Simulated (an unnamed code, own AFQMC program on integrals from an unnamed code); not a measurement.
# The chlorine atom (doublet): AFQMC on the coupled-cluster ladder, cc-pVDZ

Aim: compute the chlorine atom (doublet) with auxiliary-field quantum Monte Carlo on the same integrals as coupled cluster, and set the energies side by side.

Method: cc-pVDZ, frozen cores; program: unnamed code, Gaussian basis, and an in-house AFQMC program on its integrals; all values are calculated.

Plan: Full CI; PBE (unrestricted); r2SCAN (unrestricted); PBE0 (unrestricted); B3LYP (unrestricted); CCSD(T) on UHF; wB97M-V (unrestricted); B2PLYP (unrestricted); Full CI; Full CI (quartet); CCSDT(Q) on UHF; CCSDTQ on UHF; Phaseless AFQMC, CISD trial on UHF; Phaseless AFQMC, single-determinant trial on UHF; Free-projection AFQMC, CISD trial on UHF.

**1. The atom**

A free atom, in its lowest state of this spin that the program finds.

1 atom, charge 0, spin multiplicity 2.

**2. Full CI**

The input, in.yaml:

```yaml
crystal:
  periodic: [false, false, false]
  atoms:
    - {symbol: Cl, position_ang: [0.000000, 0.000000, 0.000000]}
basis:
  gaussian: {orbitals: cc-pVDZ}
magnetization: {spin_polarized: false, initial_magnetization: 1}
correlation: {method: fci, electrons: outside_noble_gas}
```

The run is started by

```bash
dft run in.yaml --threads 1 --pin off --events-out ev --progress --plain --max-ram 24576MiB --backend cuda --devices 0, --max-vram 18GiB
```

Log:

```text
Functional definition: HF
  name "HF"
  cite "Fock, Z. Phys. 61, 126 (1930) doi:10.1007/BF01340294"
  parent pbe
  exchange = exact_x
  correlation = 0
134 factors; integrals over basis functions are off by at most 2.4e-8 eV
mean field evaluation 1: about -12502.6998 eV, gradient 2.9e0 eV
mean field evaluation 2: about -12502.6998 eV, gradient 2.9e0 eV
mean field evaluation 4: about -12502.7384 eV, gradient 1.1e-1 eV
mean field evaluation 8: about -12502.7389 eV, gradient 1.4e-6 eV
mean field evaluation 16: about -12502.7389 eV, gradient 6.6e-6 eV
mean field evaluation 32: about -12502.7389 eV, gradient 7.0e-2 eV
mean field -12502.73891830 eV, -459.4671805867 hartree, gradient 2.5e-6 eV, S^2 0.750000; 3 other end points of the search recorded, 0 dependent functions left out
5 core orbitals not correlated: weight in the atoms' cores, before any rotation towards them, 1.000 or more for the frozen orbitals, at most 0.000 for the correlated occupied ones
reference -12502.73891830 eV, -459.4671805867 hartree; 4, 3 occupied and 9, 10 virtual orbitals, 134 factors
state -12506.33227698 eV, -459.5992340827 hartree
Total energy: -12506.33227698 eV, -459.5992340827 hartree
```

Wall time 3.6 s (1 × NVIDIA H100 80GB HBM3 with 1 thread of AMD EPYC 7R13 (Zen 3), shared host).

From the report: 25,620 determinants, symmetry B2u.

**3. PBE (unrestricted)**

The input, in.yaml:

```yaml
crystal:
  periodic: [false, false, false]
  atoms:
    - {symbol: Cl, position_ang: [0.000000, 0.000000, 0.000000]}
basis:
  gaussian: {orbitals: cc-pVDZ}
magnetization: {spin_polarized: true, initial_magnetization: 1}
hamiltonian: {xc: {name: PBE}}
output: {orbitals: {seedname: orbitals}}
```

The run is started by

```bash
dft run in.yaml --threads 1 --pin off --events-out ev --progress --plain --max-ram 8192MiB --backend cpu
```

Log:

```text
Functional definition: PBE
  name "PBE"
  cite "Perdew, Burke & Ernzerhof, Phys. Rev. Lett. 77, 3865 (1996) doi:10.1103/PhysRevLett.77.3865"
  parent pbe
  parameter kappa = 0.804
  parameter beta = 0.06672455060314922
  exchange = pbe_x(kappa = kappa, mu = beta*pi^2/3)
  correlation = pbe_c(beta = beta)
192 factors; their error is unknown
mean field evaluation 1: about -12515.7947 eV, gradient 3.5e0 eV
mean field evaluation 2: about -12515.8542 eV, gradient 1.9e0 eV
mean field evaluation 4: about -12515.8734 eV, gradient 1.2e-2 eV
mean field evaluation 8: about -12515.8546 eV, gradient 1.1e-4 eV
mean field evaluation 16: about -12515.8546 eV, gradient 3.0e-5 eV
mean field -12515.85459082 eV, -459.9491726616 hartree, gradient 4.2e-6 eV, S^2 0.751635; 2 other end points of the search recorded, 0 dependent functions left out
reference -12515.85460630 eV, -459.9491732304 hartree; 9, 8 occupied and 9, 10 virtual orbitals, 192 factors
Total energy: -12515.85460630 eV, -459.9491732304 hartree
```

It took 0.34 s on 1 thread of AMD EPYC 7R13 (Zen 3), shared host.

From the report: ⟨S²⟩ of the determinant 0.752 (pure doublet: 0.75).

**4. r2SCAN (unrestricted)**

Changes to in.yaml since step 3:

```diff
@@ -7,3 +7,2 @@
 magnetization: {spin_polarized: true, initial_magnetization: 1}
-hamiltonian: {xc: {name: PBE}}
-output: {orbitals: {seedname: orbitals}}
+hamiltonian: {xc: {name: r2SCAN}}
```

Launched as before.

Log:

```text
Functional definition: r2SCAN
  name "r2SCAN"
  cite "Furness, Kaplan, Ning, Perdew & Sun, J. Phys. Chem. Lett. 11, 8208 (2020) doi:10.1021/acs.jpclett.0c02405"
  cite "Furness, Kaplan, Ning, Perdew & Sun, J. Phys. Chem. Lett. 11, 9248 (2020) doi:10.1021/acs.jpclett.0c03077"
  parent r2scan
  parameter k0 = 0.174
  parameter k1 = 0.065
  parameter a1 = 4.9479
  exchange = r2scan_x(k0 = k0, k1 = k1, a1 = a1)
  correlation = r2scan_c
192 factors; their error is unknown
mean field evaluation 1: about -12520.1458 eV, gradient 3.4e0 eV
mean field evaluation 2: about -12520.2158 eV, gradient 1.2e0 eV
mean field evaluation 4: about -12520.2234 eV, gradient 1.6e-2 eV
mean field evaluation 8: about -12520.2059 eV, gradient 6.2e-4 eV
mean field evaluation 16: about -12520.2059 eV, gradient 4.5e-2 eV
mean field evaluation 32: about -12520.2059 eV, gradient 4.5e-2 eV
mean field -12520.20593750 eV, -460.1090817026 hartree, gradient 9.8e-6 eV, S^2 0.753139; 6 other end points of the search recorded, 0 dependent functions left out
reference -12520.20594104 eV, -460.1090818329 hartree; 9, 8 occupied and 9, 10 virtual orbitals, 192 factors
Total energy: -12520.20594104 eV, -460.1090818329 hartree
```

It took 1.5 s on 1 thread of AMD EPYC 7R13 (Zen 3), shared host.

From the report: ⟨S²⟩ of the determinant 0.753 (pure doublet: 0.75).

**5. PBE0 (unrestricted)**

Changes to in.yaml since step 4:

```diff
@@ -7,2 +7,3 @@
 magnetization: {spin_polarized: true, initial_magnetization: 1}
-hamiltonian: {xc: {name: r2SCAN}}
+hamiltonian: {xc: {name: PBE0}}
+output: {orbitals: {seedname: orbitals}}
```

Same command.

Log:

```text
Functional definition: PBE0
  name "PBE0"
  cite "Adamo & Barone, J. Chem. Phys. 110, 6158 (1999) doi:10.1063/1.478522"
  cite "Perdew, Burke & Ernzerhof, Phys. Rev. Lett. 77, 3865 (1996) doi:10.1103/PhysRevLett.77.3865"
  parent pbe
  parameter a = 0.25
  parameter kappa = 0.804
  parameter beta = 0.06672455060314922
  exchange = (1 - a)*pbe_x(kappa = kappa, mu = beta*pi^2/3) + a*exact_x
  correlation = pbe_c(beta = beta)
103 factors; integrals over basis functions are off by at most 2.0e-4 eV
mean field evaluation 1: about -12516.9118 eV, gradient 3.0e0 eV
mean field evaluation 2: about -12516.9692 eV, gradient 7.9e-1 eV
mean field evaluation 4: about -12516.9740 eV, gradient 3.2e-1 eV
mean field evaluation 8: about -12516.9745 eV, gradient 1.4e-4 eV
mean field -12516.97453105 eV, -459.9903297062 hartree, gradient 1.3e-5 eV, S^2 0.752332; 0 other end points of the search recorded, 0 dependent functions left out
reference -12516.97454266 eV, -459.9903301327 hartree; 9, 8 occupied and 9, 10 virtual orbitals, 103 factors
Total energy: -12516.97454266 eV, -459.9903301327 hartree
```

Wall time 0.34 s (1 thread of AMD EPYC 7R13 (Zen 3), shared host).

From the report: ⟨S²⟩ of the determinant 0.752 (pure doublet: 0.75).

**6. B3LYP (unrestricted)**

Changes to in.yaml since step 5:

```diff
@@ -7,3 +7,2 @@
 magnetization: {spin_polarized: true, initial_magnetization: 1}
-hamiltonian: {xc: {name: PBE0}}
-output: {orbitals: {seedname: orbitals}}
+hamiltonian: {xc: {name: B3LYP}}
```

Launched as before.

Log, cut to the lines that bear on the results:

```text
Functional definition: B3LYP
  name "B3LYP"
  cite "Stephens, Devlin, Chabalowski & Frisch, J. Phys. Chem. 98, 11623 (1994) doi:10.1021/j100096a001"
  cite "Becke, Phys. Rev. A 38, 3098 (1988) doi:10.1103/PhysRevA.38.3098"
  cite "Lee, Yang & Parr, Phys. Rev. B 37, 785 (1988) doi:10.1103/PhysRevB.37.785"
  cite "Vosko, Wilk & Nusair, Can. J. Phys. 58, 1200 (1980) doi:10.1139/p80-159"
[...]
103 factors; integrals over basis functions are off by at most 2.0e-4 eV
[...]
mean field -12521.54957882 eV, -460.1584596106 hartree, gradient 7.8e-6 eV, S^2 0.751824; 0 other end points of the search recorded, 0 dependent functions left out
reference -12521.54970472 eV, -460.1584642372 hartree; 9, 8 occupied and 9, 10 virtual orbitals, 103 factors
Total energy: -12521.54970472 eV, -460.1584642372 hartree
```

It took 0.28 s on 1 thread of AMD EPYC 7R13 (Zen 3), shared host.

From the report: ⟨S²⟩ of the determinant 0.752 (pure doublet: 0.75).

**7. CCSD(T) on UHF**

Changes to in.yaml since step 6:

```diff
@@ -7,2 +7,2 @@
 magnetization: {spin_polarized: true, initial_magnetization: 1}
-hamiltonian: {xc: {name: B3LYP}}
+correlation: {method: ccsd_t, electrons: outside_noble_gas, hamiltonian_folder: ham}
```

The run is started by

```bash
dft run in.yaml --threads 1 --pin off --events-out ev --progress --plain --max-ram 24576MiB --backend cuda --devices 0, --max-vram 18GiB
```

Log, cut to the lines that bear on the results:

```text
Functional definition: HF
  name "HF"
  cite "Fock, Z. Phys. 61, 126 (1930) doi:10.1007/BF01340294"
  parent pbe
[...]
103 factors; integrals over basis functions are off by at most 2.0e-4 eV
[...]
mean field -12502.84675423 eV, -459.4711434842 hartree, gradient 2.7e-6 eV, S^2 0.755667; 4 other end points of the search recorded, 0 dependent functions left out
5 core orbitals not correlated: weight in the atoms' cores, before any rotation towards them, 1.000 or more for the frozen orbitals, at most 0.000 for the correlated occupied ones
reference -12502.84675423 eV, -459.4711434842 hartree; 4, 3 occupied and 9, 10 virtual orbitals, 103 factors
second order -2.98767253 eV of doubles, -0.00000000 eV of singles
cycle   1  -3.35494926 eV  change   -3.7e-1 eV  update   3.1e-2
[...]
cycle   7  -3.44473832 eV  change    4.5e-6 eV  update   2.2e-6
perturbative correction -0.03140808 eV, -0.0011542258 hartree
Total energy: -12506.32290064 eV, -459.5988895085 hartree
```

Wall time 2.6 s (1 × NVIDIA H100 80GB HBM3 with 1 thread of AMD EPYC 7R13 (Zen 3), shared host).

From the report: ⟨S²⟩ of the determinant 0.756 (pure doublet: 0.75); correlation -3.4761 eV; T1 0.005; largest double amplitude 0.05.

This run also writes the integrals to the folder ham.

**8. wB97M-V (unrestricted)**

The input, in.yaml:

```yaml
crystal:
  periodic: [false, false, false]
  atoms:
    - {symbol: Cl, position_ang: [0.000000, 0.000000, 0.000000]}
basis:
  gaussian: {orbitals: cc-pVDZ}
magnetization: {spin_polarized: true, initial_magnetization: 1}
hamiltonian: {xc: {name: wB97M-V}}
output: {orbitals: {seedname: orbitals}}
```

The run is started by

```bash
dft run in.yaml --threads 1 --pin off --events-out ev --progress --plain --max-ram 8192MiB --backend cpu
```

Log, cut to the lines that bear on the results:

```text
Functional definition: wB97M-V
  name "wB97M-V"
  cite "Mardirossian & Head-Gordon, J. Chem. Phys. 144, 214110 (2016) doi:10.1063/1.4952647"
  cite "Becke, J. Chem. Phys. 107, 8554 (1997) doi:10.1063/1.475007"
  cite "Vydrov & Van Voorhis, J. Chem. Phys. 133, 244103 (2010) doi:10.1063/1.3521275"
  # Of w^i u^j: cxij and so on, Table III.
[...]
  gx(w, u) = 1 - cx + cx01*u + cx10*w
  gss(w, u) = css00 + css04*u^4 + css10*w + css20*w^2 + css43*w^4*u^3
  gos(w, u) = cos00 + cos10*w + (cos20 + cos21*u)*w^2 + (cos60 + cos61*u)*w^6
[...]
      + integral(e_c_pw_mod_opposite_spin*gos(b97_w_opposite, b97_u_opposite)) + vv10(b, c)
103 factors; integrals over basis functions are off by at most 2.0e-4 eV
31 factors; integrals over basis functions are off by at most 5.5e-5 eV
[...]
mean field -12520.44182383 eV, -460.1177503655 hartree, gradient 2.8e-5 eV, S^2 0.751264; 0 other end points of the search recorded, 0 dependent functions left out
reference -12520.44183935 eV, -460.1177509359 hartree; 9, 8 occupied and 9, 10 virtual orbitals, 103 factors
Total energy: -12520.44183935 eV, -460.1177509359 hartree
```

Wall time 0.82 s (1 thread of AMD EPYC 7R13 (Zen 3), shared host).

From the report: ⟨S²⟩ of the determinant 0.751 (pure doublet: 0.75).

**9. B2PLYP (unrestricted)**

The input, in.yaml:

```yaml
crystal:
  periodic: [false, false, false]
  atoms:
    - {symbol: Cl, position_ang: [0.000000, 0.000000, 0.000000]}
basis:
  gaussian: {orbitals: cc-pVDZ}
magnetization: {spin_polarized: true, initial_magnetization: 1}
hamiltonian: {xc: {name: B2PLYP}}
correlation: {electrons: outside_noble_gas}
```

Launched as before.

Log, cut to the lines that bear on the results:

```text
Functional definition: B2PLYP
  name "B2PLYP"
  cite "Grimme, J. Chem. Phys. 124, 034108 (2006) doi:10.1063/1.2148954"
  cite "Becke, Phys. Rev. A 38, 3098 (1988) doi:10.1103/PhysRevA.38.3098"
  cite "Lee, Yang & Parr, Phys. Rev. B 37, 785 (1988) doi:10.1103/PhysRevB.37.785"
[...]
103 factors; integrals over basis functions are off by at most 2.0e-4 eV
[...]
mean field -12516.25298294 eV, -459.9638133022 hartree, gradient 2.9e-6 eV, S^2 0.753110; 0 other end points of the search recorded, 0 dependent functions left out
5 core orbitals not correlated: weight in the atoms' cores, before any rotation towards them, 1.000 or more for the frozen orbitals, at most 0.000 for the correlated occupied ones
reference -12516.25306293 eV, -459.9638162415 hartree; 4, 3 occupied and 9, 10 virtual orbitals, 103 factors
second order -3.61301231 eV of doubles, -0.00000000 eV of singles
Total energy: -12517.22857625 eV, -459.9996656949 hartree
```

It took 0.31 s on 1 thread of AMD EPYC 7R13 (Zen 3), shared host.

From the report: ⟨S²⟩ of the determinant 0.753 (pure doublet: 0.75).

**10. Full CI**

The input, in.yaml:

```yaml
hamiltonian:
  integrals:
    folder: ../ham
correlation: {method: fci}
```

The run is started by

```bash
dft run in.yaml --threads 1 --pin off --events-out ev --progress --plain --max-ram 24576MiB --backend cuda --devices 0, --max-vram 18GiB
```

Log:

```text
Functional definition: HF
  name "HF"
  cite "Fock, Z. Phys. 61, 126 (1930) doi:10.1007/BF01340294"
  parent pbe
  exchange = exact_x
  correlation = 0
reference -12502.84675423 eV, -459.4711434842 hartree; 4, 3 occupied and 9, 10 virtual orbitals, 103 factors
state -12506.33266550 eV, -459.5992483603 hartree
Total energy: -12506.33266550 eV, -459.5992483603 hartree
```

Wall time 4.5 s (1 × NVIDIA H100 80GB HBM3 with 1 thread of AMD EPYC 7R13 (Zen 3), shared host).

From the report: 25,620 determinants.

[end of part 1 of 2]
